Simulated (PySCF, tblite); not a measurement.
**PhCHFCOOEt (C10H11FO2): geometry, infrared bands, NMR shifts, spin-spin couplings and electronic excitations**

Aim: predict the infrared bands, NMR shifts, spin-spin couplings and electronic excitations of PhCHFCOOEt (C10H11FO2) (`CCOC(=O)[C@H](F)c1ccccc1`).

The runs use tblite 0.8.0 and PySCF 2.14.0, with density-fitted response routines of our own; the level of theory stands in each step. All values are computed, except where a source is named. Atoms are numbered from 0 throughout.

## 1. Starting geometry

24 atoms, charge 0, multiplicity 1; geometry from: force field or distance geometry start.

Bonds of the start (Å): C0–C1 1.51, C1–O2 1.40, O2–C3 1.35, C3–O4 1.27, C3–C5 1.51, C5–F6 1.36, C5–C7 1.49, C7–C8 1.38, C8–C9 1.39, C9–C10 1.38, C10–C11 1.39, C11–C12 1.37, C12–C7 1.41, C0–H13 1.10, C0–H14 1.12, C0–H15 1.12, C1–H16 1.10, C1–H17 1.12, C5–H18 1.12, C8–H19 1.09, C9–H20 1.08, C10–H21 1.10, C11–H22 1.09, C12–H23 1.07.

## 2. Optimising the geometry with GFN2-xTB

Job settings and geometry (Å):

```
{"job": {"kind": "relax", "xc": "GFN2-xTB", "basis": "xTB"}, "charge": 0, "multiplicity": 1}
C      3.171500     1.001900    -0.201200
C      2.856000    -0.176800    -1.084700
O      1.578500    -0.688500    -0.815800
C      1.143200    -1.151500     0.380300
O      1.918000    -1.170800     1.381700
C     -0.242800    -1.692000     0.636500
F     -0.505100    -2.777700    -0.139100
C     -1.246700    -0.626400     0.365400
C     -1.381300    -0.046300    -0.884600
C     -2.331000     0.936600    -1.134900
C     -3.145900     1.314600    -0.086700
C     -3.017100     0.726700     1.169300
C     -2.083100    -0.244200     1.429700
H      3.947300     0.710600     0.528700
H      3.615100     1.794200    -0.860400
H      2.292900     1.398300     0.372500
H      2.905800     0.158800    -2.126300
H      3.613100    -0.997900    -0.961600
H     -0.341200    -1.985300     1.708400
H     -0.743100    -0.331100    -1.721100
H     -2.410700     1.384200    -2.117000
H     -3.914800     2.087200    -0.195100
H     -3.676200     1.077800     1.964400
H     -2.013900    -0.682600     2.399300
```

Run with:

```bash
> OMP_NUM_THREADS=2 python probes_run.py task.json out
```

One launch serves the whole session: the jobs run in the order shown.

**Question.** This job is followed by: GFN2-xTB harmonic vibrations, gas phase; PBE0-D3(BJ)/def2-SVP geometry optimisation, gas phase; GIAO PBE0/pcSseg-1 NMR shielding, non-relativistic, gas phase; B3LYP/pcJ-1 indirect spin-spin coupling, non-relativistic, gas phase; TDDFT PBE0/def2-SVPD, vertical, gas phase, core orbitals frozen in the response; GIAO wB97X-D/pcSseg-1 NMR shielding, non-relativistic, gas phase. Predict these results of the whole session: strongest single infrared mode (GFN2-xTB); zero-point energy (GFN2-xTB); point group; rotational constants (main isotopes); ¹³C shifts against TMS (PBE0/pcSseg-1, means over atoms taken as alike); ¹H shifts against TMS (PBE0/pcSseg-1, means over atoms taken as alike); ¹⁷O shifts against H2O (PBE0/pcSseg-1); ¹⁹F shifts against CFCl3 (PBE0/pcSseg-1); potential on the surface of density 0.002 e/bohr³, 1st and 99th percentile; largest coupling of the table (B3LYP/pcJ-1); lowest singlet (PBE0/def2-SVPD); brightest single state of those computed; lowest triplet; range of the shift of F6.

The runs gave:

```
                                                                  quantity                                                    value
                                 strongest single infrared mode (GFN2-xTB)                                    1776 cm⁻¹, 394 km/mol
                                              zero-point energy (GFN2-xTB)                                           116.8 kcal/mol
                                                               point group                                                       C1
                                      rotational constants (main isotopes)                                     1.31, 0.51, 0.46 GHz
   ¹³C shifts against TMS (PBE0/pcSseg-1, means over atoms taken as alike)  176.0, 141.2, 133.8, 133.7, 129.6, 91.2, 61.5, 14.8 ppm
    ¹H shifts against TMS (PBE0/pcSseg-1, means over atoms taken as alike)             7.86, 7.54, 7.46, 5.72, 4.64, 3.72, 0.99 ppm
                                    ¹⁷O shifts against H2O (PBE0/pcSseg-1)                                         413.2, 215.8 ppm
                                  ¹⁹F shifts against CFCl3 (PBE0/pcSseg-1)                                               -228.2 ppm
                                  measured, and computed on the same scale                                  F6 δ -174.0, -228.2 ppm
potential on the surface of density 0.002 e/bohr³, 1st and 99th percentile                                       -1.38 V and 0.94 V
                               largest coupling of the table (B3LYP/pcJ-1)                                 ¹J(C,F) C5–F6, -253.5 Hz
                                           lowest singlet (PBE0/def2-SVPD)                              5.37 eV (231 nm), f = 0.002
                                  brightest single state of those computed                              state 7, 6.94 eV, f = 0.227
                                                            lowest triplet                                                  4.02 eV
                                                  range of the shift of F6                                     -228.2 to -221.3 ppm
```

In words: Relaxing lowered the energy by 0.868 eV in 138 steps; the close pair that moved most is C3–O4, from 1.266 to 1.202 Å (GFN2-xTB). No mode is imaginary among the 66: a minimum at this level. The strongest single mode, at 1776 cm⁻¹, moves mainly C3 and O4. Unscaled tight-binding wavenumbers are off by several per cent, some by more. Its intensities can rank the bands wrongly. The start of the PBE0/def2-SVP relaxation was shaken at random by about 0.01 Å, so part of the energy gained, and of the first lengths quoted, undoes that. At PBE0/pcSseg-1: Shielding is most anisotropic at O4 (span 657 ppm, paramagnetic term -484 ppm). The one measured ¹⁹F shift is missed by -54.2 ppm (computed less measured, unscaled). Vibration, temperature and solvent are missing from the calculation, and it holds one conformer, so part of the miss against the measured shifts is not the functional's. NICS(1)zz of -29 ppm above the planar ring from C7 marks a diatropic (aromatic) ring current. At PBE0/pcSseg-1, counted by nearest atom on the grid, the HOMO lies on C7, C10 about 25 % each; C9, C12 about 10 % each, the LUMO on C7, C10 about 17 % each; C3, C12 about 11 % each. Couplings across rotatable bonds belong to this one conformer; where others are populated, the observed values are averages. The lowest singlet moves an electron between orbitals on different atoms, a charge-transfer state, which PBE0 without long-range exact exchange places too low; its energy and rank are unsure. Across the 2 runs the shift of F6 moves most, between -228.2 (PBE0/pcSseg-1) and -221.3 ppm (wB97X-D/pcSseg-1). These values are for one conformer; the search (at its own cheap level) found 1 more, at 0.69 kcal/mol, and measured spectra average over such forms.

**Sources of the measured values.**

From G. Saielli, R. Bini, A. Bagno, Computational 19F NMR. 2. Organic compounds, RSC Adv. 2014, ESI (exp. from Berger-Braun-Kalinowski 1994 and Everett 1995): ¹⁹F shift of F6 against CFCl3 (phase not stated) -174 ppm.

Wall-clock times with 24 atoms in the input: wB97X-D/pcSseg-1 NMR shielding in PySCF, 31 s; PBE0/pcSseg-1 NMR shielding in PySCF, 33 s; TDDFT PBE0/def2-SVPD in PySCF, 62 s; B3LYP/pcJ-1 indirect spin-spin coupling in PySCF, 89 s; PBE0-D3(BJ)/def2-SVP geometry optimisation in PySCF, 2.7 min. They ran on 2 threads of AMD EPYC 9R45. The times give a sense of scale, and aren't a controlled comparison. The hosts were shared with other jobs.
